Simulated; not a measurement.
# LaAu2Ge2 (I4/mmm): from the first guess to the electronic structure

What volume does LaAu2Ge2 (I4/mmm) take, and is it a metal or an insulator at this level? The pressure is brought towards zero step by step, and the electronic structure follows.

Method: DFT r²SCAN, scalar-relativistic, plane waves, PAW (the target; the first runs use scalar-relativistic PBE).

**What was measured.**

“Magnetocrystalline anisotropy in RAu2Ge2 (R = La, Ce and Pr) single crystals”, 2009, arxiv:0910.5310 reports, for a powder of LaAu2Ge2 at 300 K: lattice constant a 4.422 Å; lattice constant c 10.45 Å.

The results are compared with them further down.

## 1. The structure to begin with

The structure is tetragonal, space group I4/mmm (No. 139). The conventional cell has a = 4.422 Å, b = 4.422 Å, c = 10.450 Å, α = 90.00°, β = 90.00°, γ = 90.00°. La (site symmetry 4/mmm) is surrounded by 8 Ge at 3.36 Å and 8 Au at 3.42 Å. Ge (site symmetry 4mm) is surrounded by 1 Ge at 2.46 Å and 4 Au at 2.61 Å. Au (site symmetry -4m2) has 4 Ge at 2.61 Å as nearest neighbours.

Coordinates:

```cif
data_structure
_symmetry_space_group_name_H-M 'P 1'
_symmetry_Int_Tables_number 1
_cell_length_a 6.0891
_cell_length_b 6.0891
_cell_length_c 6.0891
_cell_angle_alpha 137.418
_cell_angle_beta 137.418
_cell_angle_gamma 61.796
_cell_volume 102.17
loop_
_atom_site_label
_atom_site_type_symbol
_atom_site_fract_x
_atom_site_fract_y
_atom_site_fract_z
_atom_site_occupancy
La1 La 0.00000 0.00000 0.00000 1
Ge1 Ge 0.61752 0.61752 0.00000 1
Ge2 Ge 0.38248 0.38248 0.00000 1
Au1 Au 0.75000 0.25000 0.50000 1
Au2 Au 0.25000 0.75000 0.50000 1
```

## 2. Full relaxation (PBE, 6×6×6 mesh)

input.yaml reads:

```yaml
crystal:
  lattice:
    - [-2.211, 2.211, 5.225]
    - [2.211, -2.211, 5.225]
    - [2.211, 2.211, -5.225]
  atoms:
    - { symbol: La, position: [0.0, 0.0, 0.0] }
    - { symbol: Ge, position: [0.61751769, 0.61751769, 0.0] }
    - { symbol: Ge, position: [0.38248231, 0.38248231, 0.0] }
    - { symbol: Au, position: [0.75, 0.25, 0.5] }
    - { symbol: Au, position: [0.25, 0.75, 0.5] }
basis:
  ecutwfc: 420
  ecutrho_ratio: 4
kpoints:
  mp_grid: { grid: [6, 6, 6] }
hamiltonian:
  xc: pbe
scf:
  occupations: { method: gaussian, width: 0.05 }
output:
  forces: true
  stress: true
  eigenvalues: true
relax:
  f_tol: 0.03
  max_steps: 60
  cell: { stress_tol: 0.3 }
```

Command:

```sh
$ dft run input.yaml --threads 2 --pin off --max-ram 5120MiB --backend cpu --events-out ev --progress --plain --runs-dir out
```

Output:

```text
Warning: RAYON_NUM_THREADS=2 ignored (pool sized by the plan → 2); use --threads N
Engine: dft, x86_64-unknown-linux-gnu
Pseudopotentials: kind: paw
Pseudopotential: La, paw, valence charge 11, recommended cutoff 420 eV (normal), La.paw
Pseudopotential: Ge, paw, valence charge 14, recommended cutoff 420 eV (normal), Ge.paw
Pseudopotential: Au, paw, valence charge 19, recommended cutoff 420 eV (normal), Au.paw
Functional definition: PBE
  parameter kappa = 0.804
  parameter beta = 0.06672455060314922
  exchange = pbe_x(kappa = kappa, mu = beta*pi^2/3)
  correlation = pbe_c(beta = beta)
Crystal: 5 atoms, lattice volume = 102.170 Å³
Basis set: ecut = 420 eV, 1993 PW (Γ), exchange–correlation on 90×90×90 points (8 copies of the dense FFT grid, shifted against one another)
Bands: 47, of which v1, the nominal top of the filled ones, is band 39 counted from 1 (38 counted from 0)
Symmetry: 16 space group operations
Space group: I4/mmm (ITA 139), of the structure as read, at distance tolerance 4.7e-5 Å
k-points: 30 of 216
Non-local potential: La, projectors of the file, l = 0: 3, l = 1: 2, l = 2: 2, l = 3: 3
Non-local potential: Ge, projectors of the file, l = 0: 2, l = 1: 2, l = 2: 3, l = 3: 1
Non-local potential: Au, projectors of the file, l = 0: 3, l = 1: 2, l = 2: 2, l = 3: 1
PAW form: soft (Blöchl's): semilocal exchange-correlation on the pseudo side does not see the compensation charge
PAW one-centre angular grid: La, 590 points (default); XC on 64 Gauss nodes
PAW one-centre angular grid: Ge, 590 points (default); XC on 64 Gauss nodes
PAW one-centre angular grid: Au, 590 points (default); XC on 64 Gauss nodes
Initial density: superposition of atomic densities (neutral atoms: chi_scale 0, normalization atom), corrected by the library's trained network
Initial wavefunctions: pseudopotential atomic-orbital guess
Functional: x = pbe(κ = 0.804, μ = 0.2195149727645171), c = pbe(β = 0.06672455060314922)
SCF iter   1: F=—  HF=-41141.696148 eV  |F-HF|=—  |Δ(HF+E_count)|=         —  Δρ=1.90e-3  dr2=5.23e-3  ethr=1.77e-3  ⟨swp⟩=5.9  Hψ=4586  notcnv=0
preconditioner: auto → Kerker (q_TF=auto, 2.603 Å⁻¹)  [metal: Δε(μ)=0.016 eV  Ē_g=14.453 eV  σ=0.050 eV  W_gap=0.18  n_scr=32 (ndim 8)  ℏωp=28.2 eV  f_vac=0.000  D(μ)=4.32/eV (n_scr^D=32)]
SCF iter   2: F=—  HF=-41141.697054 eV  |F-HF|=—  |Δ(HF+E_count)|=   9.06e-4  Δρ=1.11e-3  dr2=2.02e-3  ethr=6.79e-6  ⟨swp⟩=2.1  Hψ=2750  notcnv=0
SCF iter   3: F=—  HF=-41141.696945 eV  |F-HF|=—  |Δ(HF+E_count)|=   1.09e-4  Δρ=2.94e-4  dr2=2.08e-4  ethr=2.62e-6  ⟨swp⟩=2.0  Hψ=1846  notcnv=0
SCF iter   4: F=—  HF=-41141.696915 eV  |F-HF|=—  |Δ(HF+E_count)|=   3.06e-5  Δρ=1.09e-4  dr2=8.12e-6  ethr=2.70e-7  ⟨swp⟩=2.0  Hψ=2378  notcnv=0
SCF iter   5: F=—  HF=-41141.696988 eV  |F-HF|=—  |Δ(HF+E_count)|=   7.33e-5  Δρ=4.81e-5  dr2=2.23e-6  ethr=1.05e-8  ⟨swp⟩=2.9  Hψ=2491  notcnv=0
SCF iter   6: F=—  HF=-41141.696988 eV  |F-HF|=—  |Δ(HF+E_count)|=   4.17e-7  Δρ=1.42e-5  dr2=3.42e-7  ethr=2.89e-9  ⟨swp⟩=2.4  Hψ=2262  notcnv=0
SCF iter   7: F=-41141.696988 eV  HF=-41141.696988 eV  |F-HF|=2.90e-9  |Δ(HF+E_count)|=   4.85e-8  Δρ=4.75e-6  dr2=3.15e-8  ethr=1.30e-10  ⟨swp⟩=8.4  Hψ=5963  notcnv=0
SCF 1 converged in 7 iterations: F = -41141.696988 eV  dr2 = 3.15e-8
relax step   1: F+E_penalty+E_count = -41141.69698774 eV  Δ(F+E_penalty+E_count) = +0.000e0 eV  max|allowed force component| = 5.709e-2 eV/Å  Δτ_max = 0.0000 Å  P = +4.687 GPa  Ω = 102.170 Å³  (7 SCF iters, dr2 threshold 1.00e-7 eV, accepted)
Crystal: 5 atoms, lattice volume = 109.623 Å³
Basis set: ecut = 420 eV, 2137 PW (Γ), exchange–correlation on 90×90×90 points (8 copies of the dense FFT grid, shifted against one another)
Initial density: handed on by an earlier stage of this run
Initial wavefunctions: those handed on with the density
iter 1 solved again at ethr=7.43e-4 eV; its pass at ethr=3.10e-3 eV (dr2=5.72e-1 eV) is discarded
SCF iter   1: F=—  HF=-41141.881597 eV  |F-HF|=—  |Δ(HF+E_count)|=         —  Δρ=1.24e-2  dr2=5.85e-1  ethr=7.43e-4  ⟨swp⟩=1.0  Hψ=6477  notcnv=0
preconditioner: auto → Kerker (q_TF=auto, 2.572 Å⁻¹)  [metal: Δε(μ)=0.027 eV  Ē_g=14.387 eV  σ=0.050 eV  W_gap=0.30  n_scr=32 (ndim 8)  ℏωp=27.2 eV  f_vac=0.000  D(μ)=3.33/eV (n_scr^D=30)]
SCF iter   2: F=—  HF=-41141.786850 eV  |F-HF|=—  |Δ(HF+E_count)|=   9.47e-2  Δρ=5.70e-3  dr2=1.58e-1  ethr=7.43e-4  ⟨swp⟩=3.0  Hψ=2133  notcnv=0
SCF iter   3: F=—  HF=-41141.755192 eV  |F-HF|=—  |Δ(HF+E_count)|=   3.17e-2  Δρ=2.19e-3  dr2=1.91e-2  ethr=2.05e-4  ⟨swp⟩=2.2  Hψ=2048  notcnv=0  defer=52
SCF iter   4: F=—  HF=-41141.750557 eV  |F-HF|=—  |Δ(HF+E_count)|=   4.64e-3  Δρ=5.77e-4  dr2=7.34e-4  ethr=2.47e-5  ⟨swp⟩=2.3  Hψ=2603  notcnv=0  defer=52
SCF iter   5: F=—  HF=-41141.750474 eV  |F-HF|=—  |Δ(HF+E_count)|=   8.30e-5  Δρ=2.82e-4  dr2=1.13e-4  ethr=9.53e-7  ⟨swp⟩=2.0  Hψ=2368  notcnv=0  defer=52
SCF iter   6: F=—  HF=-41141.750484 eV  |F-HF|=—  |Δ(HF+E_count)|=   1.03e-5  Δρ=1.16e-4  dr2=1.63e-5  ethr=1.47e-7  ⟨swp⟩=2.1  Hψ=2368  notcnv=0  defer=52
SCF iter   7: F=—  HF=-41141.750483 eV  |F-HF|=—  |Δ(HF+E_count)|=   1.08e-6  Δρ=4.11e-5  dr2=2.68e-6  ethr=2.11e-8  ⟨swp⟩=2.1  Hψ=2355  notcnv=0  defer=52
SCF iter   8: F=-41141.750484 eV  HF=-41141.750484 eV  |F-HF|=4.67e-8  |Δ(HF+E_count)|=   3.64e-7  Δρ=1.26e-5  dr2=2.36e-7  ethr=6.49e-10  ⟨swp⟩=10.2  Hψ=6923  notcnv=0
SCF 2 converged in 8 iterations: F = -41141.750484 eV  dr2 = 2.36e-7
relax step   2: F+E_penalty+E_count = -41141.75048358 eV  Δ(F+E_penalty+E_count) = -5.350e-2 eV  max|allowed force component| = 2.041e-1 eV/Å  Δτ_max = 0.0066 Å  P = -1.835 GPa  Ω = 109.623 Å³  energy of the carried Pulay correction = -1.724e-3 eV  (8 SCF iters, dr2 threshold 5.00e-7 eV, accepted)
Crystal: 5 atoms, lattice volume = 107.494 Å³
Basis set: ecut = 420 eV, 2105 PW (Γ), exchange–correlation on 90×90×90 points (8 copies of the dense FFT grid, shifted against one another)
iter 1 solved again at ethr=5.64e-5 eV; its pass at ethr=3.10e-3 eV (dr2=4.34e-2 eV) is discarded
SCF iter   1: F=—  HF=-41141.775048 eV  |F-HF|=—  |Δ(HF+E_count)|=         —  Δρ=3.59e-3  dr2=4.34e-2  ethr=5.64e-5  ⟨swp⟩=1.1  Hψ=6244  notcnv=0
preconditioner: auto → Kerker (q_TF=auto, 2.581 Å⁻¹)  [metal: Δε(μ)=0.025 eV  Ē_g=14.112 eV  σ=0.050 eV  W_gap=0.27  n_scr=32 (ndim 8)  ℏωp=27.5 eV  f_vac=0.000  D(μ)=5.42/eV (n_scr^D=36)]
SCF iter   2: F=—  HF=-41141.768080 eV  |F-HF|=—  |Δ(HF+E_count)|=   6.97e-3  Δρ=1.44e-3  dr2=8.63e-3  ethr=5.64e-5  ⟨swp⟩=2.0  Hψ=2027  notcnv=0
SCF iter   3: F=—  HF=-41141.766448 eV  |F-HF|=—  |Δ(HF+E_count)|=   1.63e-3  Δρ=6.10e-4  dr2=1.31e-3  ethr=1.12e-5  ⟨swp⟩=2.0  Hψ=1854  notcnv=0
SCF iter   4: F=—  HF=-41141.766121 eV  |F-HF|=—  |Δ(HF+E_count)|=   3.28e-4  Δρ=1.33e-4  dr2=3.82e-5  ethr=1.70e-6  ⟨swp⟩=2.0  Hψ=2459  notcnv=0
SCF iter   5: F=—  HF=-41141.766212 eV  |F-HF|=—  |Δ(HF+E_count)|=   9.15e-5  Δρ=6.27e-5  dr2=4.47e-6  ethr=4.96e-8  ⟨swp⟩=2.1  Hψ=2449  notcnv=0
SCF iter   6: F=—  HF=-41141.766208 eV  |F-HF|=—  |Δ(HF+E_count)|=   3.77e-6  Δρ=2.50e-5  dr2=7.30e-7  ethr=5.80e-9  ⟨swp⟩=2.4  Hψ=2390  notcnv=0
SCF iter   7: F=-41141.766208 eV  HF=-41141.766208 eV  |F-HF|=1.53e-9  |Δ(HF+E_count)|=   3.15e-8  Δρ=6.03e-6  dr2=6.24e-8  ethr=6.49e-10  ⟨swp⟩=6.0  Hψ=5839  notcnv=0
SCF 3 converged in 7 iterations: F = -41141.766208 eV  dr2 = 6.24e-8
relax step   3: F+E_penalty+E_count = -41141.76620839 eV  Δ(F+E_penalty+E_count) = -1.572e-2 eV  max|allowed force component| = 7.258e-2 eV/Å  Δτ_max = 0.0042 Å  P = -0.151 GPa  Ω = 107.494 Å³  energy of the carried Pulay correction = -1.244e-3 eV  (7 SCF iters, dr2 threshold 5.00e-7 eV, accepted)
Crystal: 5 atoms, lattice volume = 107.295 Å³
iter 1 solved again at ethr=4.24e-7 eV; its pass at ethr=3.10e-3 eV (dr2=3.26e-4 eV) is discarded
SCF iter   1: F=—  HF=-41141.766772 eV  |F-HF|=—  |Δ(HF+E_count)|=         —  Δρ=4.47e-4  dr2=3.80e-4  ethr=4.24e-7  ⟨swp⟩=2.0  Hψ=6101  notcnv=0
preconditioner: auto → Kerker (q_TF=auto, 2.582 Å⁻¹)  [metal: Δε(μ)=0.007 eV  Ē_g=14.192 eV  σ=0.050 eV  W_gap=0.08  n_scr=32 (ndim 8)  ℏωp=27.5 eV  f_vac=0.000  D(μ)=5.14/eV (n_scr^D=36)]
SCF iter   2: F=—  HF=-41141.766704 eV  |F-HF|=—  |Δ(HF+E_count)|=   6.80e-5  Δρ=1.93e-4  dr2=6.75e-5  ethr=4.24e-7  ⟨swp⟩=2.0  Hψ=1818  notcnv=0
SCF iter   3: F=—  HF=-41141.766690 eV  |F-HF|=—  |Δ(HF+E_count)|=   1.41e-5  Δρ=6.37e-5  dr2=9.70e-6  ethr=8.76e-8  ⟨swp⟩=2.0  Hψ=2065  notcnv=0
SCF iter   4: F=—  HF=-41141.766688 eV  |F-HF|=—  |Δ(HF+E_count)|=   2.25e-6  Δρ=1.72e-5  dr2=5.39e-7  ethr=1.26e-8  ⟨swp⟩=2.0  Hψ=2387  notcnv=0
SCF iter   5: F=-41141.766688 eV  HF=-41141.766688 eV  |F-HF|=1.53e-7  |Δ(HF+E_count)|=   6.89e-8  Δρ=7.62e-6  dr2=7.63e-8  ethr=4.28e-10  ⟨swp⟩=6.0  Hψ=6128  notcnv=0
SCF 4 converged in 5 iterations: F = -41141.766688 eV  dr2 = 7.63e-8
relax step   4: F+E_penalty+E_count = -41141.76668755 eV  Δ(F+E_penalty+E_count) = -4.792e-4 eV  max|allowed force component| = 1.926e-2 eV/Å  Δτ_max = 0.0029 Å  P = +0.036 GPa  Ω = 107.295 Å³  energy of the carried Pulay correction = -1.198e-3 eV  (5 SCF iters, dr2 threshold 3.29e-7 eV, accepted)
Initial wavefunctions: pseudopotential atomic-orbital guess (no wavefunctions were taken with the density)
iter 1 solved again at ethr=8.74e-8 eV; its pass at ethr=3.10e-3 eV (dr2=6.73e-5 eV) is discarded
SCF iter   1: F=—  HF=-41141.761419 eV  |F-HF|=—  |Δ(HF+E_count)|=         —  Δρ=1.03e-3  dr2=2.61e-5  ethr=8.74e-8  ⟨swp⟩=3.1  Hψ=8754  notcnv=0
preconditioner: auto → Kerker (q_TF=auto, 2.582 Å⁻¹)  [metal: Δε(μ)=0.004 eV  Ē_g=14.199 eV  σ=0.050 eV  W_gap=0.05  n_scr=32 (ndim 8)  ℏωp=27.5 eV  f_vac=0.000  D(μ)=5.11/eV (n_scr^D=36)]
SCF iter   2: F=—  HF=-41141.766112 eV  |F-HF|=—  |Δ(HF+E_count)|=   4.69e-3  Δρ=5.20e-4  dr2=6.38e-6  ethr=3.40e-8  ⟨swp⟩=2.0  Hψ=1826  notcnv=0
SCF iter   3: F=—  HF=-41141.767792 eV  |F-HF|=—  |Δ(HF+E_count)|=   1.68e-3  Δρ=2.17e-5  dr2=7.87e-8  ethr=8.28e-9  ⟨swp⟩=2.0  Hψ=1731  notcnv=0
SCF iter   4: F=—  HF=-41141.767794 eV  |F-HF|=—  |Δ(HF+E_count)|=   2.33e-6  Δρ=3.23e-6  dr2=1.94e-8  ethr=1.02e-10  ⟨swp⟩=2.0  Hψ=2541  notcnv=0
SCF iter   5: F=—  HF=-41141.767795 eV  |F-HF|=—  |Δ(HF+E_count)|=   1.95e-8  Δρ=1.62e-6  dr2=7.88e-9  ethr=2.52e-11  ⟨swp⟩=2.0  Hψ=2225  notcnv=0
SCF iter   6: F=—  HF=-41141.767795 eV  |F-HF|=—  |Δ(HF+E_count)|=  4.29e-10  Δρ=8.83e-7  dr2=2.63e-9  ethr=1.02e-11  ⟨swp⟩=2.3  Hψ=2144  notcnv=0
SCF iter   7: F=-41141.767795 eV  HF=-41141.767795 eV  |F-HF|=2.18e-11  |Δ(HF+E_count)|=  2.62e-10  Δρ=2.07e-7  dr2=8.24e-11  ethr=2.34e-12  ⟨swp⟩=4.0  Hψ=4784  notcnv=0
SCF 5 converged in 7 iterations: F = -41141.767795 eV  dr2 = 8.24e-11
relax step   5: F+E_penalty+E_count = -41141.76779452 eV  Δ(F+E_penalty+E_count) = -1.107e-3 eV  max|allowed force component| = 1.944e-2 eV/Å  Δτ_max = 0.0000 Å  P = +0.033 GPa  Ω = 107.295 Å³  stress off target by 7.95e-2 GPa  SCF on the basis re-selected at this cell (its energy is not comparable with the rows above)  (7 SCF iters)
basis re-selected at this cell: Δ(F+E_penalty+E_count) = -1.107e-3 eV, ΔP = -0.002 GPa vs the last step (what re-selecting the basis moved, of the pressure what is left beyond the Pulay correction that the steps carried, after the strain that the cell walked since its last selection, with what the two solves' SCF thresholds leave and, on support functions, any second-order correction that the steps lacked; it is no measure of the basis error at this ecutwfc). This SCF's stress stands 7.95e-2 GPa from its target on what of the cell is left free (relax.cell.stress_tol is 3.00e-1 GPa) and its largest allowed force component is 1.94e-2 eV/Å (relax.f_tol is 3.00e-2 eV/Å): within both
SCF converged after 7 iterations
Free energy (F): -41141.767795 eV
Harris-Foulkes:  -41141.767795 eV  (|F-HF|=2.18e-11)
Internal energy: -41141.761395 eV  (E = F + TS)
E sigma→0 (E₀):  -41141.764595 eV
Entropy (-TS):   -0.006400 eV (-1.280 meV/atom)
Fermi energy:    14.438037 eV
--- Per-component energies (eV) ---
  E_band       = -818.254533
  E_kinetic    = 1622.112859
  E_local      = -9935.057511  (includes V_loc(G=0)·N_el)
  E_nonlocal   = 1076.815328
  E_hartree    = 4328.494199
  E_xc         = -747.696942
  E_vxc        = -828.964393  (∫ρ·V_xc dr)
  E_paw        = -28867.915466  (= ΣΔE_a)
  E_vpaw       = -1410.153359  (= ΣTr[D̂ρ^β])
  E_aug_tail   = 0.003437  (compensation charges beyond the density's cutoff)
  E_ewald      = -8618.517299
  E_smearing   = -0.006400  (= −TS)
  E_closure    = 0.000000  (closes the sum)
  Σ components = -41141.767795   (vs F -41141.767795, Δ=0.00e0)
--- Forces (eV/Å), atoms counted from 1 ---
  atom   1  La    -0.00000000     0.00000000     0.00000000
  atom   2  Ge     0.00000000     0.00000000     0.01944109
  atom   3  Ge     0.00000000    -0.00000000    -0.01944109
  atom   4  Au    -0.00000000     0.00000000     0.00000000
  atom   5  Au     0.00000000     0.00000000     0.00000000
  max |Σ_I F_I| component: 4.86e-17 eV/Å
--- Stress (GPa, compression-positive) ---
        0.009934       0.000000      -0.000000
        0.000000       0.009934       0.000000
        0.000000       0.000000       0.079485
  P = ⅓ Tr σ = 0.0331 GPa (0.331 kbar)
--- Band table (eV; the first three rows and the last of 30) ---
  k-point 0: bands = ["-91.6385", "-91.6370", "-43.0827", "-43.0827", "-43.0821", "-43.0766", "-43.0518", "-43.0518", "-18.6249", "-10.3204", "-10.2449", "-10.2449", "-10.1783", "-10.1725", "-10.1710", "-10.1699", "-10.1699", "-10.1602", "-10.1253", "-2.3531", "-2.2686", "-2.2686", "3.2061", "5.8760", "7.7944", "8.6567", "8.7660", "8.7660", "9.9164", "9.9164", "10.1017", "10.5036", "10.5127", "10.7425", "11.3146", "12.5723", "12.5723", "13.7811", "14.7711", "14.7711", "14.8147", "16.0198", "16.0815", "16.1274", "16.1274", "16.6011", "16.6761"]
  k-point 1: bands = ["-91.6383", "-91.6372", "-43.0835", "-43.0814", "-43.0773", "-43.0743", "-43.0603", "-43.0511", "-18.6212", "-10.3204", "-10.2457", "-10.2453", "-10.1780", "-10.1726", "-10.1713", "-10.1699", "-10.1696", "-10.1607", "-10.1250", "-2.3456", "-2.3279", "-2.3020", "3.5866", "5.9498", "7.9763", "8.5681", "8.9546", "9.0001", "9.4335", "9.7212", "10.0311", "10.2777", "10.2934", "10.6306", "10.8041", "12.1782", "12.9679", "13.3030", "13.7325", "15.5219", "15.8776", "16.0350", "16.0863", "16.0873", "16.0976", "16.1565", "16.9099"]
  k-point 2: bands = ["-91.6379", "-91.6376", "-43.0850", "-43.0800", "-43.0787", "-43.0773", "-43.0576", "-43.0498", "-18.6140", "-10.3202", "-10.2481", "-10.2461", "-10.1774", "-10.1725", "-10.1716", "-10.1699", "-10.1685", "-10.1617", "-10.1243", "-2.4031", "-2.3682", "-2.3308", "4.1882", "6.0828", "7.8045", "8.4127", "9.0740", "9.2732", "9.4556", "9.6810", "9.7407", "9.9961", "10.1778", "10.3122", "10.7389", "12.0208", "12.8472", "12.8924", "13.1856", "15.7231", "15.9400", "15.9464", "16.0104", "16.0585", "16.0896", "16.0958", "16.6521"]
  k-point 29: bands = ["-91.6385", "-91.6370", "-43.0827", "-43.0827", "-43.0822", "-43.0766", "-43.0518", "-43.0518", "-18.6239", "-10.3207", "-10.2460", "-10.2460", "-10.1808", "-10.1700", "-10.1688", "-10.1688", "-10.1686", "-10.1627", "-10.1247", "-2.4176", "-2.2649", "-2.2649", "4.1879", "4.5468", "8.1884", "8.6687", "8.6738", "8.6738", "9.3107", "9.7637", "9.8005", "9.8005", "10.5126", "11.3145", "12.7008", "12.7008", "13.7579", "14.2779", "14.9586", "15.7672", "15.8894", "15.8894", "16.0623", "16.2316", "16.2700", "16.2700", "16.5447"]
--- Relaxed structure (4 steps of the walk, 4 accepted, 1 SCFs on fresh bases) ---
  F+E_penalty+E_count = -41141.76779452 eV   max|allowed force component| = 1.944e-2 eV/Å   (the final SCF, on the basis selected at the relaxed cell)
  cell:  # Å, volume = 107.2949 Å³
    - [-2.256177233108412, 2.256177233108412, 5.269538159751183]
    - [2.256177233108412, -2.256177233108412, 5.269538159751183]
    - [2.256177233108412, 2.256177233108412, -5.269538159751183]
  atoms:
    - { symbol: La, position: [4.980067395148717e-20, 4.9800673951487196e-20, 2.504318674859025e-35] }
    - { symbol: Ge, position: [0.6188379451795999, 0.6188379451795999, -8.390516136125742e-35] }
    - { symbol: Ge, position: [0.3811620548204001, 0.3811620548204001, -5.902524682862949e-35] }
    - { symbol: Au, position: [0.7499999999999999, 0.25000000000000006, 0.49999999999999994] }
    - { symbol: Au, position: [0.25000000000000006, 0.7499999999999999, 0.49999999999999994] }
```

It took 25 s on 2 threads of Intel Xeon at 2.70GHz, shared host; peak memory 0.58 GiB.

The steps of the relaxation:

```tsv
step	energy from step 1 (meV/atom)	largest force component (eV/Å)	pressure (GPa)	volume (Å³/atom)
1	0.0	0.057	4.69	20.434
2	-10.7	0.204	-1.84	21.925
3	-13.8	0.073	-0.15	21.499
4	-13.9	0.019	0.04	21.459
5	-14.2	0.019	0.03	21.459
```

Step 1 is the start. Step 5 repeats the geometry before it on a plane-wave basis chosen anew for the final cell, which shifts the energy by -0.2 meV/atom.

This gives: volume 21.459 Å³/atom, pressure 0.03 GPa, metallic.

(Part 1 of 3 ends here.)
